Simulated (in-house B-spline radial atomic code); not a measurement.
**No⁹³⁺: excited configurations**

Aim: the energies of several excited configurations of No⁹³⁺ above a reference configuration, each from its own self-consistent run.

The numbers are computed with in-house B-spline radial atomic code version 1 (Dirac-Hartree-Fock, average of configuration, Fermi nucleus, basis-set limit), except any that are marked as measured or tabulated.

## Step 1: The atom as given

| Item | Value |
| --- | --- |
| element | nobelium (Z = 102) |
| charge | +93 |
| electrons | 9 |
| configuration | [He] 2s2 2p5 |
| Hamiltonian | Dirac-Coulomb |
| nucleus | Fermi, rms radius 5.899 fm |

Outer shells as boxes (Hund's rule):

[He] 2s2 2p5
```
[He] core
2s [↑↓]
2p [↑↓][↑↓][↑ ]
```

The boxes draw the filling by Hund's rule, which heavy ions in jj coupling don't follow; these runs average over all states of the configuration.

Settings, as recorded:

```ini
Z = 102
electrons = 9.0
configuration = [He] 2s2 2p5
hamiltonian = dirac
method = hf
spin_polarised = False
nucleus = fermi
rms_radius = 5.8989240695087215
mass_number = 259
atomic_mass = 259.100998364
speed_of_light = 137.035999084
```

The reference is known from an earlier run: -22013.202167 hartree in all. Up to eight levels, counted from the top:

```
orbital  occupation  energy (eV)  <r> (bohr)
  1s1/2           2    -161614.8     0.01160
  2s1/2           2     -39752.2     0.04705
  2p1/2     1.66667     -39028.4     0.03739
  2p3/2     3.33333     -32278.4     0.04850
```

## Step 2: Configuration [He] 2s1 2p5 4d1

The settings differ from step 1 so:

```diff
@@ -2,3 +2,3 @@
 electrons = 9.0
-configuration = [He] 2s2 2p5
+configuration = [He] 2s1 2p5 4d1
 hamiltonian = dirac
```

Results of the run (chosen fields of its result record, rounded):

```text
{
  "status": "converged",
  "scf [iteration, energy, orbital gradient]": [
    [1, -20814.4438779, 18.4],
    [2, -20837.6332963, 0.368],
    [3, -20837.6405356, 0.18],
    [4, -20837.6422728, 0.0884],
    [5, -20837.6428209, 0.00174],
    [6, -20837.6428212, 3.16e-06],
    [7, -20837.6428212, 1.1e-08]
  ],
  "energy [hartree]": {"total": -20837.6428212, "kinetic": 29270.6815919, "nuclear": -50864.235954, "coulomb": 908.739160845, "exact_exchange": -152.827619832},
  "breit [hartree]": {"gaunt": 35.76215, "retardation": -2.748686, "frequency_dependence": -1.126314},
  "qed [hartree]": {"self_energy": 46.42857, "uehling": -14.04572, "wichmann_kroll": 0.8333506},
  "recoil [hartree]": 0.03104809,
  "total_with_corrections [hartree]": -20772.5084194,
  "orbitals [hartree, bohr; first row names the columns]": [
    ["name", "occ", "eps", "<r>"],
    ["1s1/2", 2.0, -5959.3417, 0.011599],
    ["2s1/2", 1.0, -1474.1856, 0.046894],
    ["2p1/2", 1.6667, -1447.6834, 0.037232],
    ["2p3/2", 3.3333, -1197.259, 0.048308],
    ["4d3/2", 0.4, -289.00166, 0.21034],
    ["4d5/2", 0.6, -282.6541, 0.21627]
  ],
  "sum_r [bohr^k]": {"-1": 498.9762, "1": 0.5070684, "2": 0.06807427},
  "energy_minus_base [hartree]": 1175.55935,
  "energy_minus_base_with_corrections [hartree]": 1170.18473
}
```

It took 0.34 s on 1 thread, shared host.

energy_minus_base is the energy less that of the reference run.

Radial density 4πr²n(r) and radial functions P(r) = rR(r):

```
r (bohr)      4πr²n    2s1/2   2p3/2    4d5/2
0.000953      33.88   1.5438  0.0291   0.0001
 0.00135      50.22   1.8530  0.0545   0.0002
 0.00193      72.45   2.1778  0.1027   0.0006
 0.00274      98.72   2.4566  0.1890   0.0016
 0.00389      125.7   2.6143  0.3419   0.0043
 0.00553      146.0   2.5235  0.6050   0.0114
 0.00785      150.5   2.0204  1.0325   0.0292
  0.0112      136.2   0.9298  1.6906   0.0731
  0.0159      116.4  -0.7424  2.5664   0.1724
  0.0225      113.0  -2.6962  3.5294   0.3770
  0.0320      123.8  -4.2592  4.2540   0.7526
  0.0455      110.1  -4.5227  4.2228   1.2841
  0.0647      58.95  -3.2666  3.1847   1.6920
  0.0919      14.77  -1.4714  1.6309   1.3034
   0.131      1.242  -0.3448  0.4739  -0.3834
   0.186      5.136  -0.0338  0.0635  -2.2179
   0.264      4.562  -0.0010  0.0028  -2.1595
   0.375     0.5570   0.0000  0.0000  -0.7715
   0.533   0.006114   0.0000  0.0000  -0.0826
   0.757  2.634e-06   0.0000  0.0000  -0.0018
```

Clear maxima of the radial density (full grid of the record): 0.0066, 0.032, 0.22 bohr.

X-ray form factor of the spherical density:

```
sinθ/λ (1/Å)  f (electrons)
           0          9.000
         0.1          8.995
         0.2          8.980
         0.3          8.955
         0.4          8.921
         0.6          8.828
         0.8          8.704
           1          8.559
         1.4          8.228
         1.8          7.891
         2.5          7.376
           4          6.506
           6          5.159
```

## Step 3: Run with [He] 2s1 2p5 3p1

The settings differ from step 2 so:

```diff
@@ -2,3 +2,3 @@
 electrons = 9.0
-configuration = [He] 2s1 2p5 4d1
+configuration = [He] 2s1 2p5 3p1
 hamiltonian = dirac
```

Main fields:

```text
{
  "status": "converged",
  "scf [iteration, energy, orbital gradient]": [
    [1, -21077.1672577, 18.3],
    [2, -21100.1940652, 0.373],
    [3, -21100.2049975, 0.182],
    [4, -21100.2075936, 0.0888],
    [5, -21100.2084013, 0.00218],
    [6, -21100.2084019, 1.06e-06],
    [7, -21100.2084019, 1.5e-08]
  ],
  "energy [hartree]": {"total": -21100.2084019, "kinetic": 29636.9128335, "nuclear": -51528.8291887, "coulomb": 945.865198266, "exact_exchange": -154.157244951},
  "breit [hartree]": {"gaunt": 36.56674, "retardation": -2.874038, "frequency_dependence": -1.179272},
  "qed [hartree]": {"self_energy": 46.60049, "uehling": -14.07006, "wichmann_kroll": 0.8352086},
  "recoil [hartree]": 0.03106133,
  "total_with_corrections [hartree]": -21034.2982668,
  "orbitals [hartree, bohr; first row names the columns]": [
    ["name", "occ", "eps", "<r>"],
    ["1s1/2", 2.0, -5953.5212, 0.011601],
    ["2s1/2", 1.0, -1470.155, 0.046922],
    ["2p1/2", 1.6667, -1443.4007, 0.037251],
    ["2p3/2", 3.3333, -1193.3616, 0.048337],
    ["3p1/2", 0.33333, -594.84702, 0.10633],
    ["3p3/2", 0.66667, -524.22118, 0.12275]
  ],
  "sum_r [bohr^k]": {"-1": 505.4922, "1": 0.4106073, "2": 0.03160311},
  "energy_minus_base [hartree]": 912.993765,
  "energy_minus_base_with_corrections [hartree]": 908.39488
}
```

Wall time 0.23 s (1 thread, shared host).

## Step 4: [He] 2s2 2p4 5f1

The settings differ from step 3 so:

```diff
@@ -2,3 +2,3 @@
 electrons = 9.0
-configuration = [He] 2s1 2p5 3p1
+configuration = [He] 2s2 2p4 5f1
 hamiltonian = dirac
```

Main fields:

```text
{
  "status": "converged",
  "scf [iteration, energy, orbital gradient]": [
    [1, -20901.7265881, 12.0],
    [2, -20923.5664657, 0.162],
    [3, -20923.5713186, 0.0792],
    [4, -20923.5724907, 0.0389],
    [5, -20923.5728639, 0.000745],
    [6, -20923.572864, 2.15e-06],
    [7, -20923.572864, 1.06e-08]
  ],
  "energy [hartree]": {"total": -20923.572864, "kinetic": 29876.6096597, "nuclear": -51531.0770886, "coulomb": 891.401762602, "exact_exchange": -160.507197679},
  "breit [hartree]": {"gaunt": 35.012, "retardation": -2.513176, "frequency_dependence": -0.8567631},
  "qed [hartree]": {"self_energy": 49.54869, "uehling": -15.08506, "wichmann_kroll": 0.8892783},
  "recoil [hartree]": 0.03390482,
  "total_with_corrections [hartree]": -20856.5439925,
  "orbitals [hartree, bohr; first row names the columns]": [
    ["name", "occ", "eps", "<r>"],
    ["1s1/2", 2.0, -5962.882, 0.011593],
    ["2s1/2", 2.0, -1474.7947, 0.046898],
    ["2p1/2", 1.3333, -1451.2542, 0.037224],
    ["2p3/2", 2.6667, -1201.1929, 0.048258],
    ["5f5/2", 0.42857, -179.97103, 0.32639],
    ["5f7/2", 0.57143, -178.51357, 0.32994]
  ],
  "sum_r [bohr^k]": {"-1": 505.5395, "1": 0.6237232, "2": 0.1382995},
  "energy_minus_base [hartree]": 1089.6293,
  "energy_minus_base_with_corrections [hartree]": 1086.14915
}
```

It took 0.33 s on 1 thread, shared host.

## Step 5: Run with [He] 2s1 2p5 5g1

The settings differ from step 4 so:

```diff
@@ -2,3 +2,3 @@
 electrons = 9.0
-configuration = [He] 2s2 2p4 5f1
+configuration = [He] 2s1 2p5 5g1
 hamiltonian = dirac
```

Main fields:

```text
{
  "status": "converged",
  "scf [iteration, energy, orbital gradient]": [
    [1, -20707.0705247, 18.4],
    [2, -20730.381846, 0.369],
    [3, -20730.388882, 0.181],
    [4, -20730.3905719, 0.0887],
    [5, -20730.3911058, 0.00173],
    [6, -20730.391106, 3.27e-06],
    [7, -20730.391106, 1.16e-08]
  ],
  "energy [hartree]": {"total": -20730.391106, "kinetic": 29150.9194851, "nuclear": -50619.6619994, "coulomb": 890.609356936, "exact_exchange": -152.257948626},
  "breit [hartree]": {"gaunt": 35.61237, "retardation": -2.712086, "frequency_dependence": -1.125184},
  "qed [hartree]": {"self_energy": 46.41945, "uehling": -14.04641, "wichmann_kroll": 0.8333896},
  "recoil [hartree]": 0.03102682,
  "total_with_corrections [hartree]": -20665.3785497,
  "orbitals [hartree, bohr; first row names the columns]": [
    ["name", "occ", "eps", "<r>"],
    ["1s1/2", 2.0, -5961.7444, 0.011599],
    ["2s1/2", 1.0, -1476.3023, 0.046883],
    ["2p1/2", 1.6667, -1449.8911, 0.037222],
    ["2p3/2", 3.3333, -1199.3468, 0.048291],
    ["5g7/2", 0.44444, -178.41293, 0.28768],
    ["5g9/2", 0.55556, -177.56317, 0.29002]
  ],
  "sum_r [bohr^k]": {"-1": 496.5785, "1": 0.5820713, "2": 0.1066773},
  "energy_minus_base [hartree]": 1282.81106,
  "energy_minus_base_with_corrections [hartree]": 1277.3146
}
```

It took 0.36 s on 1 thread, shared host.

## Step 6: Configuration [He] 2s1 2p6

The settings differ from step 5 so:

```diff
@@ -2,3 +2,3 @@
 electrons = 9.0
-configuration = [He] 2s1 2p5 5g1
+configuration = [He] 2s1 2p6
 hamiltonian = dirac
```

Main fields:

```text
{
  "status": "converged",
  "scf [iteration, energy, orbital gradient]": [
    [1, -21796.0954117, 18.0],
    [2, -21819.5036969, 0.402],
    [3, -21819.51311, 0.197],
    [4, -21819.5153571, 0.0962],
    [5, -21819.5160613, 0.00212],
    [6, -21819.5160617, 7.99e-06],
    [7, -21819.5160617, 1.2e-08]
  ],
  "energy [hartree]": {"total": -21819.5160617, "kinetic": 30561.350837, "nuclear": -53258.6443597, "coulomb": 1056.93694647, "exact_exchange": -179.159485525},
  "breit [hartree]": {"gaunt": 39.46721, "retardation": -3.172408, "frequency_dependence": -1.341791},
  "qed [hartree]": {"self_energy": 46.91255, "uehling": -14.11422, "wichmann_kroll": 0.8387343},
  "recoil [hartree]": 0.03089228,
  "total_with_corrections [hartree]": -21750.8951065,
  "orbitals [hartree, bohr; first row names the columns]": [
    ["name", "occ", "eps", "<r>"],
    ["1s1/2", 2.0, -5938.086, 0.011606],
    ["2s1/2", 1.0, -1462.3527, 0.04704],
    ["2p1/2", 2.0, -1432.8924, 0.037387],
    ["2p3/2", 4.0, -1184.3573, 0.04854]
  ],
  "sum_r [bohr^k]": {"-1": 522.4518, "1": 0.3391876, "2": 0.01811945},
  "energy_minus_base [hartree]": 193.686105,
  "energy_minus_base_with_corrections [hartree]": 191.79804
}
```

Run time: 0.16 s. Hardware: 1 thread, shared host.

## Step 7: All configurations in order

| net move | configuration | energy above the reference (eV) | with Breit, QED, recoil (eV) | largest <r> (bohr) |
| --- | --- | --- | --- | --- |
| 2s → 2p | [He] 2s1 2p6 | 5270.47 | 5219.09 | 0.0485 |
| 2s → 3p | [He] 2s1 2p5 3p1 | 24843.8 | 24718.7 | 0.123 |
| 2p → 5f | [He] 2s2 2p4 5f1 | 29650.3 | 29555.6 | 0.330 |
| 2s → 4d | [He] 2s1 2p5 4d1 | 31988.6 | 31842.3 | 0.216 |
| 2s → 5g | [He] 2s1 2p5 5g1 | 34907.1 | 34757.5 | 0.290 |

Quantum defects of the promoted electron, δ = n − ζ/√(−2ε) with ζ = 94 and ε its orbital energy in hartree:

| promotion | δ |
| --- | --- |
| 2s → 3p | 0.160 |
| 2p → 5f | 0.034 |
| 2s → 4d | 0.064 |
| 2s → 5g | 0.017 |

What this shows: The lowest of them is 2s → 2p at 5270.47 eV and the highest 2s → 5g at 34907.1 eV. 1 of them lies more than 2 % above the ionisation threshold that Koopmans' theorem gives (32278.4 eV), where such states can decay by emitting an electron. Of those tabulated, the defect is largest for 3p (0.16) and least for 5g (0.02); at this charge much of the defect is relativistic. Two partly filled shells share a symmetry and can mix in the average, which may lower the energy, for: 2s → 3p. These are averages over configurations, without correlation, not spectroscopic levels.
